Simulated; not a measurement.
# BrFH2InN: one molecule under many settings

Aim: run BrFH2InN under a spread of inputs, and see what each costs and gives.

The runs use an electronic-structure code, Gaussian basis; the settings change from run to run.

**1. The relaxed structure**

An earlier PBE0-D4 in a triple-zeta def2 set relaxation fixed the geometry. In takes a core potential in def2 sets; no spin-orbit term is included.

SMILES `[NH2][In]([F])[Br]`, 6 atoms, charge 0, spin multiplicity 1.

Atoms are counted from 1 here; the program's logs count them from 0.

Bond lengths: N1–In2 2.000 Å, N1–H5 1.011 Å, N1–H6 1.010 Å, In2–F3 1.942 Å, In2–Br4 2.437 Å. Angles: In2–N1–H5 114.6°, In2–N1–H6 115.6°, H5–N1–H6 109.5°, N1–In2–F3 116.9°, N1–In2–Br4 127.8°, F3–In2–Br4 115.0°.

**2. B3LYP/def2-SVPD**

Set apart from the defaults: D4 dispersion.

File in.yaml:

```yaml
crystal:
  periodic: [false, false, false]
  atoms:
    - {symbol: N, position_ang: [-0.003888, 1.242109, -0.097075]}
    - {symbol: In, position_ang: [0.152696, -0.750679, -0.021319]}
    - {symbol: F, position_ang: [1.472585, -1.481297, 1.201225]}
    - {symbol: Br, position_ang: [-0.939503, -2.388964, -1.456610]}
    - {symbol: H, position_ang: [0.248719, 1.717234, 0.758954]}
    - {symbol: H, position_ang: [-0.888609, 1.597698, -0.431574]}
basis:
  gaussian: {orbitals: def2-SVPD}
hamiltonian: {xc: {name: B3LYP}, dispersion: d4}
```

On the command line:

```sh
$ dft run in.yaml --threads 4 --pin off --events-out ev --progress --plain --max-ram 10444MiB
```

Standard output:

```text
Functional definition: B3LYP
  name "B3LYP"
  cite "Stephens, Devlin, Chabalowski & Frisch, J. Phys. Chem. 98, 11623 (1994) doi:10.1021/j100096a001"
  cite "Becke, Phys. Rev. A 38, 3098 (1988) doi:10.1103/PhysRevA.38.3098"
  cite "Lee, Yang & Parr, Phys. Rev. B 37, 785 (1988) doi:10.1103/PhysRevB.37.785"
  cite "Vosko, Wilk & Nusair, Can. J. Phys. 58, 1200 (1980) doi:10.1139/p80-159"
  parameter a0 = 0.2
  parameter ax = 0.72
  parameter ac = 0.81
  exchange = (1 - a0 - ax)*slater_x + ax*b88_x + a0*exact_x
  correlation = (1 - ac)*vwn_rpa_c + ac*lyp_c
1351 factors; their error is unknown
mean field evaluation 1: about -79442.9513 eV, gradient 7.1e1 eV
mean field evaluation 2: about -79398.0721 eV, gradient 1.5e2 eV
mean field evaluation 4: about -79452.7751 eV, gradient 1.0e1 eV
mean field evaluation 8: about -79453.0190 eV, gradient 2.0e-1 eV
mean field evaluation 16: about -79453.1990 eV, gradient 1.6e-4 eV
mean field -79453.19898927 eV, -2919.8512075431 hartree, gradient 1.4e-5 eV, S^2 0.000000; 0 other end points of the search recorded, 0 dependent functions left out
reference -79453.19926081 eV, -2919.8512175221 hartree; 37, 37 occupied and 95, 95 virtual orbitals, 1351 factors
Total energy: -79453.39488673 eV, -2919.8584066421 hartree
```

Run time: 1.8 s. Hardware: 4 threads of Arm Neoverse V1, shared host; peak memory 0.3 GiB.

**3. wPBEh/x2c-TZVPPall**

This run has charge +1, multiplicity 2, the search for lower states set to off.

in.yaml, as its differences from that of step 2:

```diff
@@ -10,3 +10,7 @@
 basis:
-  gaussian: {orbitals: def2-SVPD}
-hamiltonian: {xc: {name: B3LYP}, dispersion: d4}
+  gaussian: {orbitals: x2c-TZVPPall}
+total_charge: 1
+magnetization: {spin_polarized: true, initial_magnetization: 1}
+hamiltonian: {xc: {name: wPBEh}}
+scf: {lower_state_search: off}
+output: {forces: true}
```

Same command.

Standard output, shortened:

```text
Functional definition: wPBEh
  name "wPBEh"
  cite "Heyd, Scuseria & Ernzerhof, J. Chem. Phys. 118, 8207 (2003) doi:10.1063/1.1564060"
  cite "Krukau, Vydrov, Izmaylov & Scuseria, J. Chem. Phys. 125, 224106 (2006) doi:10.1063/1.2404663"
  cite "Heyd & Scuseria, J. Chem. Phys. 120, 7274 (2004) doi:10.1063/1.1668634"
  cite "Ernzerhof & Perdew, J. Chem. Phys. 109, 3313 (1998) doi:10.1063/1.476928"
  cite "Perdew, Burke & Ernzerhof, Phys. Rev. Lett. 77, 3865 (1996) doi:10.1103/PhysRevLett.77.3865"
  parent pbe
[...]
1525 factors; their error is unknown
88 factors; integrals over basis functions are off by at most 3.8e-7 eV
[...]
mean field -235166.01795928 eV, -8642.1917587514 hartree, gradient 4.6e-6 eV, S^2 0.766562; 0 other end points of the search recorded, 0 dependent functions left out
[...]
reference -235166.01799677 eV, -8642.1917601291 hartree; 51, 50 occupied and 147, 148 virtual orbitals, 1525 factors
Total energy: -235166.01799677 eV, -8642.1917601291 hartree
Relativity: scalar
Atom 0 at    -0.003888     1.242109    -0.097075 Å, force    -0.593602     0.768164     0.436807 eV/Å
Atom 1 at     0.152696    -0.750679    -0.021319 Å, force     1.015100    -2.837526     0.065843 eV/Å
Atom 2 at     1.472585    -1.481297     1.201225 Å, force    -0.539562     0.552098    -0.376467 eV/Å
Atom 3 at    -0.939503    -2.388964    -1.456610 Å, force    -0.043432     0.310678     0.119195 eV/Å
Atom 4 at     0.248719     1.717234     0.758954 Å, force     0.321801     0.604475     0.179798 eV/Å
Atom 5 at    -0.888609     1.597698    -0.431574 Å, force    -0.160304     0.602111    -0.425176 eV/Å
Dipole moment:    -0.463963     1.488596    -0.007792 e Å
Checks for a lower state left out: stability, starts, cluster_reference, orbital_swaps, neighbouring_geometries, increment
```

It took 8 s on 4 threads of Arm Neoverse V1, shared host; peak memory 0.89 GiB.

Largest force 3.014 eV/Å, ⟨S²⟩ 0.767.

**4. BHLYP/def2-SVP**

Options: charge -1, multiplicity 2, high accuracy.

in.yaml, as its differences from that of step 3:

```diff
@@ -10,7 +10,6 @@
 basis:
-  gaussian: {orbitals: x2c-TZVPPall}
-total_charge: 1
+  gaussian: {orbitals: def2-SVP}
+total_charge: -1
 magnetization: {spin_polarized: true, initial_magnetization: 1}
-hamiltonian: {xc: {name: wPBEh}}
-scf: {lower_state_search: off}
-output: {forces: true}
+hamiltonian: {xc: {name: BHLYP}}
+accuracy: high
```

Same command.

Standard output:

```text
Functional definition: BHLYP
  name "BHLYP"
  cite "Becke, J. Chem. Phys. 98, 1372 (1993) doi:10.1063/1.464304"
  cite "Becke, Phys. Rev. A 38, 3098 (1988) doi:10.1103/PhysRevA.38.3098"
  cite "Lee, Yang & Parr, Phys. Rev. B 37, 785 (1988) doi:10.1103/PhysRevB.37.785"
  parameter a = 0.5
  exchange = (1 - a)*b88_x + a*exact_x
  correlation = lyp_c
2046 factors; integrals over basis functions are off by at most 5.6e-9 eV
mean field evaluation 1: about -79442.7275 eV, gradient 2.5e1 eV
mean field evaluation 2: about -79440.6417 eV, gradient 3.3e1 eV
mean field evaluation 4: about -79445.4391 eV, gradient 1.6e0 eV
mean field evaluation 8: about -79445.5345 eV, gradient 2.0e-1 eV
mean field evaluation 16: about -79445.5380 eV, gradient 3.4e-3 eV
mean field evaluation 32: about -79445.5380 eV, gradient 1.5e-7 eV
mean field -79445.53800588 eV, -2919.5696715965 hartree, gradient 5.7e-8 eV, S^2 0.754760; 2 other end points of the search recorded, 0 dependent functions left out
reference -79445.53803339 eV, -2919.5696726074 hartree; 38, 37 occupied and 58, 59 virtual orbitals, 2046 factors
Total energy: -79445.53803339 eV, -2919.5696726074 hartree
```

It took 8 s on 4 threads of Arm Neoverse V1, shared host; peak memory 0.58 GiB.

⟨S²⟩ 0.755.

**5. PBE-QIDH/STO-3G**

This run has unrestricted orbitals, a point charge of -1.00 e beside it.

in.yaml, as its differences from that of step 4:

```diff
@@ -10,6 +10,4 @@
 basis:
-  gaussian: {orbitals: def2-SVP}
-total_charge: -1
-magnetization: {spin_polarized: true, initial_magnetization: 1}
-hamiltonian: {xc: {name: BHLYP}}
-accuracy: high
+  gaussian: {orbitals: STO-3G, point_charges: [{charge: -1.00, position_ang: [5.659, -0.581, -0.687]}]}
+magnetization: {spin_polarized: true, initial_magnetization: 0}
+hamiltonian: {xc: {name: PBE-QIDH}}
```

The command is unchanged.

Standard output, shortened:

```text
Functional definition: PBE-QIDH
  name "PBE-QIDH"
  cite "Brémond, Sancho-García, Pérez-Jiménez & Adamo, J. Chem. Phys. 141, 031101 (2014) doi:10.1063/1.4890314"
  cite "Perdew, Burke & Ernzerhof, Phys. Rev. Lett. 77, 3865 (1996) doi:10.1103/PhysRevLett.77.3865"
[...]
714 factors; integrals over basis functions are off by at most 3.4e-5 eV
[...]
mean field -228120.54072234 eV, -8383.2752458900 hartree, gradient 8.6e-6 eV, S^2 0.000000; 0 other end points of the search recorded, 0 dependent functions left out
29 core orbitals not correlated: weight in the atoms' cores, before any rotation towards them, 1.000 or more for the frozen orbitals, at most 0.000 for the correlated occupied ones
reference -228120.54072835 eV, -8383.2752461108 hartree; 22, 22 occupied and 6, 6 virtual orbitals, 714 factors
second order -3.34418515 eV of doubles, -0.00000000 eV of singles
Total energy: -228121.65545674 eV, -8383.3162116234 hartree
```

Run time: 1.2 s. Hardware: 4 threads of Arm Neoverse V1, shared host.

⟨S²⟩ 0.000.

**6. PBE-QIDH/STO-3G**

This run has a point charge of 0.50 e beside it.

in.yaml, as its differences from that of step 5:

```diff
@@ -10,4 +10,4 @@
 basis:
-  gaussian: {orbitals: STO-3G, point_charges: [{charge: -1.00, position_ang: [5.659, -0.581, -0.687]}]}
-magnetization: {spin_polarized: true, initial_magnetization: 0}
+  gaussian: {orbitals: STO-3G, point_charges: [{charge: 0.50, position_ang: [5.181, -0.110, 0.921]}]}
 hamiltonian: {xc: {name: PBE-QIDH}}
+output: {forces: true}
```

Same command.

Standard output, shortened:

```text
Functional definition: PBE-QIDH
  name "PBE-QIDH"
  cite "Brémond, Sancho-García, Pérez-Jiménez & Adamo, J. Chem. Phys. 141, 031101 (2014) doi:10.1063/1.4890314"
  cite "Perdew, Burke & Ernzerhof, Phys. Rev. Lett. 77, 3865 (1996) doi:10.1103/PhysRevLett.77.3865"
[...]
714 factors; integrals over basis functions are off by at most 3.4e-5 eV
[...]
mean field -228120.53409080 eV, -8383.2750021852 hartree, gradient 6.6e-6 eV, S^2 0.000000; 0 other end points of the search recorded, 0 dependent functions left out
29 core orbitals not correlated: weight in the atoms' cores, before any rotation towards them, 1.000 or more for the frozen orbitals, at most 0.000 for the correlated occupied ones
reference -228120.53409683 eV, -8383.2750024068 hartree; 22, 22 occupied and 6, 6 virtual orbitals, 714 factors
second order -3.28905233 eV of doubles, -0.00000000 eV of singles
[...]
Total energy: -228121.63044760 eV, -8383.3152925547 hartree
Atom 0 at    -0.003888     1.242109    -0.097075 Å, force     1.150999    -3.897071    -0.728695 eV/Å
Atom 1 at     0.152696    -0.750679    -0.021319 Å, force     0.271917     0.862368     0.292522 eV/Å
Atom 2 at     1.472585    -1.481297     1.201225 Å, force    -0.847118     0.578370    -0.963232 eV/Å
Atom 3 at    -0.939503    -2.388964    -1.456610 Å, force     0.475676     0.735688     0.585568 eV/Å
Atom 4 at     0.248719     1.717234     0.758954 Å, force     0.012214     0.910272     1.021812 eV/Å
Atom 5 at    -0.888609     1.597698    -0.431574 Å, force    -1.055007     0.832335    -0.226219 eV/Å
Dipole moment:    -0.167732     0.437037     0.270255 e Å
```

Wall time 1.9 s (4 threads of Arm Neoverse V1, shared host).

Largest force 4.128 eV/Å, dipole 2.60 D.

**7. HF/ANO-RCC-VTZP**

This run has unrestricted orbitals.

in.yaml, as its differences from that of step 6:

```diff
@@ -10,4 +10,5 @@
 basis:
-  gaussian: {orbitals: STO-3G, point_charges: [{charge: 0.50, position_ang: [5.181, -0.110, 0.921]}]}
-hamiltonian: {xc: {name: PBE-QIDH}}
+  gaussian: {orbitals: ANO-RCC-VTZP}
+magnetization: {spin_polarized: true, initial_magnetization: 0}
+hamiltonian: {xc: {name: HF}}
 output: {forces: true}
```

Launched as before.

Standard output, shortened:

```text
Functional definition: HF
  name "HF"
  cite "Fock, Z. Phys. 61, 126 (1930) doi:10.1007/BF01340294"
  parent pbe
[...]
1403 factors; integrals over basis functions are off by at most 9.3e-4 eV
[...]
mean field -235051.94913100 eV, -8637.9998066308 hartree, gradient 1.1e-5 eV, S^2 0.000000; 0 other end points of the search recorded, 0 dependent functions left out
[...]
reference -235051.94913100 eV, -8637.9998066308 hartree; 51, 51 occupied and 148, 148 virtual orbitals, 1403 factors
Total energy: -235051.94913100 eV, -8637.9998066308 hartree
Relativity: scalar
Atom 0 at    -0.003888     1.242109    -0.097075 Å, force    -0.500210     0.342829     0.441734 eV/Å
Atom 1 at     0.152696    -0.750679    -0.021319 Å, force     0.459507    -0.107656     0.241228 eV/Å
Atom 2 at     1.472585    -1.481297     1.201225 Å, force    -0.278038     0.150771    -0.212340 eV/Å
Atom 3 at    -0.939503    -2.388964    -1.456610 Å, force    -0.106875    -0.126885    -0.096567 eV/Å
Atom 4 at     0.248719     1.717234     0.758954 Å, force    -0.184228    -0.171242    -0.605019 eV/Å
Atom 5 at    -0.888609     1.597698    -0.431574 Å, force     0.609844    -0.087818     0.230963 eV/Å
Dipole moment:    -0.425567     0.533680     0.000486 e Å
```

It took 17 s on 4 threads of Arm Neoverse V1, shared host; peak memory 0.91 GiB.

Largest force 0.750 eV/Å, dipole 3.28 D, ⟨S²⟩ 0.000.

**8. B3LYP5/def2-mTZVPP**

Set apart from the defaults: charge -1, multiplicity 2, coordinates scaled by 1.05.

File in.yaml:

```yaml
crystal:
  periodic: [false, false, false]
  atoms:
    - {symbol: N, position_ang: [-0.004082, 1.304214, -0.101929]}
    - {symbol: In, position_ang: [0.160331, -0.788213, -0.022385]}
    - {symbol: F, position_ang: [1.546215, -1.555362, 1.261286]}
    - {symbol: Br, position_ang: [-0.986478, -2.508412, -1.529440]}
    - {symbol: H, position_ang: [0.261155, 1.803096, 0.796902]}
    - {symbol: H, position_ang: [-0.933040, 1.677582, -0.453153]}
basis:
  gaussian: {orbitals: def2-mTZVPP}
total_charge: -1
magnetization: {spin_polarized: true, initial_magnetization: 1}
hamiltonian: {xc: {name: B3LYP5}}
output: {forces: true}
```

Launched as before.

Standard output, shortened:

```text
Functional definition: B3LYP5
  name "B3LYP5"
  cite "Stephens, Devlin, Chabalowski & Frisch, J. Phys. Chem. 98, 11623 (1994) doi:10.1021/j100096a001"
  cite "Becke, Phys. Rev. A 38, 3098 (1988) doi:10.1103/PhysRevA.38.3098"
  cite "Lee, Yang & Parr, Phys. Rev. B 37, 785 (1988) doi:10.1103/PhysRevB.37.785"
  cite "Vosko, Wilk & Nusair, Can. J. Phys. 58, 1200 (1980) doi:10.1139/p80-159"
[...]
1275 factors; integrals over basis functions are off by at most 1.0e-3 eV
[...]
mean field -79459.73413840 eV, -2920.0913698441 hartree, gradient 2.6e-5 eV, S^2 0.752566; 0 other end points of the search recorded, 0 dependent functions left out
[...]
reference -79459.73441432 eV, -2920.0913799839 hartree; 38, 37 occupied and 92, 93 virtual orbitals, 1275 factors
Total energy: -79459.73441432 eV, -2920.0913799839 hartree
Atom 0 at    -0.004082     1.304214    -0.101929 Å, force    -0.663527     2.242682     0.467419 eV/Å
Atom 1 at     0.160331    -0.788213    -0.022385 Å, force     0.007964     0.266195     0.755521 eV/Å
Atom 2 at     1.546215    -1.555362     1.261286 Å, force     0.684858    -0.181827     0.510391 eV/Å
Atom 3 at    -0.986478    -2.508412    -1.529440 Å, force    -0.774514    -1.153825    -1.156667 eV/Å
Atom 4 at     0.261155     1.803096     0.796902 Å, force    -0.615373    -0.675270    -1.321892 eV/Å
Atom 5 at    -0.933040     1.677582    -0.453153 Å, force     1.360592    -0.497954     0.745229 eV/Å
Dipole moment:    -0.365502     0.270036    -0.138858 e Å
```

It took 3.9 s on 4 threads of Arm Neoverse V1, shared host; peak memory 0.45 GiB.

Largest force 2.385 eV/Å, ⟨S²⟩ 0.753.

**9. B3LYP5/ANO-RCC-VTZP**

This run has finite nuclei, the search for lower states set to full.

File in.yaml:

```yaml
crystal:
  periodic: [false, false, false]
  atoms:
    - {symbol: N, position_ang: [-0.003888, 1.242109, -0.097075]}
    - {symbol: In, position_ang: [0.152696, -0.750679, -0.021319]}
    - {symbol: F, position_ang: [1.472585, -1.481297, 1.201225]}
    - {symbol: Br, position_ang: [-0.939503, -2.388964, -1.456610]}
    - {symbol: H, position_ang: [0.248719, 1.717234, 0.758954]}
    - {symbol: H, position_ang: [-0.888609, 1.597698, -0.431574]}
basis:
  gaussian: {orbitals: ANO-RCC-VTZP, nuclear_model: gaussian}
hamiltonian: {xc: {name: B3LYP5}}
scf: {lower_state_search: full}
output: {forces: true}
```

The command is unchanged.

Standard output, shortened:

```text
Functional definition: B3LYP5
  name "B3LYP5"
  cite "Stephens, Devlin, Chabalowski & Frisch, J. Phys. Chem. 98, 11623 (1994) doi:10.1021/j100096a001"
  cite "Becke, Phys. Rev. A 38, 3098 (1988) doi:10.1103/PhysRevA.38.3098"
  cite "Lee, Yang & Parr, Phys. Rev. B 37, 785 (1988) doi:10.1103/PhysRevB.37.785"
  cite "Vosko, Wilk & Nusair, Can. J. Phys. 58, 1200 (1980) doi:10.1139/p80-159"
[...]
1771 factors; their error is unknown
[...]
mean field -235183.38706516 eV, -8642.8300616192 hartree, gradient 1.8e-5 eV, S^2 0.000000; 0 other end points of the search recorded, 0 dependent functions left out
[...]
reference -235183.38735750 eV, -8642.8300723627 hartree; 51, 51 occupied and 148, 148 virtual orbitals, 1771 factors
Total energy: -235183.38735750 eV, -8642.8300723627 hartree
Relativity: scalar
Atom 0 at    -0.003888     1.242109    -0.097075 Å, force    -0.008309     0.307926    -0.006283 eV/Å
Atom 1 at     0.152696    -0.750679    -0.021319 Å, force    -0.093443    -0.024280    -0.041178 eV/Å
Atom 2 at     1.472585    -1.481297     1.201225 Å, force     0.256224    -0.128370     0.232768 eV/Å
Atom 3 at    -0.939503    -2.388964    -1.456610 Å, force    -0.142173    -0.227676    -0.195669 eV/Å
Atom 4 at     0.248719     1.717234     0.758954 Å, force    -0.000671     0.039192     0.009715 eV/Å
Atom 5 at    -0.888609     1.597698    -0.431574 Å, force    -0.011627     0.033208     0.000648 eV/Å
Dipole moment:    -0.403399     0.542282    -0.031765 e Å
```

Wall time 12 s (4 threads of Arm Neoverse V1, shared host); peak memory 1.1 GiB.

Largest force 0.369 eV/Å, dipole 3.25 D.

**10. RPBE/def2-mTZVP**

This run has D3(BJ) with three-body dispersion.

in.yaml, as its differences from that of step 9:

```diff
@@ -10,5 +10,3 @@
 basis:
-  gaussian: {orbitals: ANO-RCC-VTZP, nuclear_model: gaussian}
-hamiltonian: {xc: {name: B3LYP5}}
-scf: {lower_state_search: full}
-output: {forces: true}
+  gaussian: {orbitals: def2-mTZVP}
+hamiltonian: {xc: {name: RPBE}, dispersion: d3bjatm}
```

The command is unchanged.

Standard output:

```text
Functional definition: RPBE
  name "RPBE"
  cite "Hammer, Hansen & Nørskov, Phys. Rev. B 59, 7413 (1999) doi:10.1103/PhysRevB.59.7413"
  cite "Perdew, Burke & Ernzerhof, Phys. Rev. Lett. 77, 3865 (1996) doi:10.1103/PhysRevLett.77.3865"
  parameter kappa = 0.804
  parameter beta = 0.06672455060314922
  exchange = rpbe_x(kappa = kappa, mu = beta*pi^2/3)
  correlation = pbe_c(beta = beta)
1099 factors; their error is unknown
mean field evaluation 1: about -79446.6522 eV, gradient 8.7e1 eV
mean field evaluation 2: about -79354.0129 eV, gradient 1.9e2 eV
mean field evaluation 4: about -79459.5539 eV, gradient 2.4e1 eV
mean field evaluation 8: about -79460.8199 eV, gradient 3.4e-1 eV
mean field evaluation 16: about -79460.7838 eV, gradient 5.4e-5 eV
mean field -79460.78378968 eV, -2920.1299438171 hartree, gradient 5.4e-5 eV, S^2 0.000000; 0 other end points of the search recorded, 0 dependent functions left out
reference -79460.78384787 eV, -2920.1299459556 hartree; 37, 37 occupied and 79, 79 virtual orbitals, 1099 factors
Total energy: -79461.76703688 eV, -2920.1660774850 hartree
```

It took 0.9 s on 4 threads of Arm Neoverse V1, shared host.

**11. All runs side by side**

```
              level  charge  multiplicity               geometry  functions  energy (eV)   time
    B3LYP/def2-SVPD       0             1                relaxed        132   -79453.395  1.8 s
 wPBEh/x2c-TZVPPall       1             2                relaxed        198  -235166.018    8 s
     BHLYP/def2-SVP      -1             2                relaxed         96   -79445.538    8 s
    PBE-QIDH/STO-3G       0             1  relaxed, point charge         57  -228121.655  1.2 s
    PBE-QIDH/STO-3G       0             1  relaxed, point charge         57  -228121.630  1.9 s
    HF/ANO-RCC-VTZP       0             1                relaxed        199  -235051.949   17 s
 B3LYP5/def2-mTZVPP      -1             2                 scaled        130   -79459.734  3.9 s
B3LYP5/ANO-RCC-VTZP       0             1                relaxed        199  -235183.387   12 s
    RPBE/def2-mTZVP       0             1                relaxed        116   -79461.767  0.9 s
```

**12. Outcome**

| quantity | value |
| --- | --- |
| runs | 9 |
| quickest | RPBE/def2-mTZVP, 0.9 s |
| slowest | HF/ANO-RCC-VTZP, 17 s |
| spread of total energies, same state and geometry | 155730.0 eV |
| dipole, same state and geometry | 3.25 to 3.28 D |

What this shows: HF/ANO-RCC-VTZP took 19 times as long as RPBE/def2-mTZVP. The jobs differ in tasks and options as well as level. Total energies at one charge and spin differ by 155730 eV between levels, so only differences within one level mean anything. At the PBE0-D4/def2-TZVP geometry and in the same state, runs without warnings or point charges leave forces up to 0.75 eV/Å (HF/ANO-RCC-VTZP).
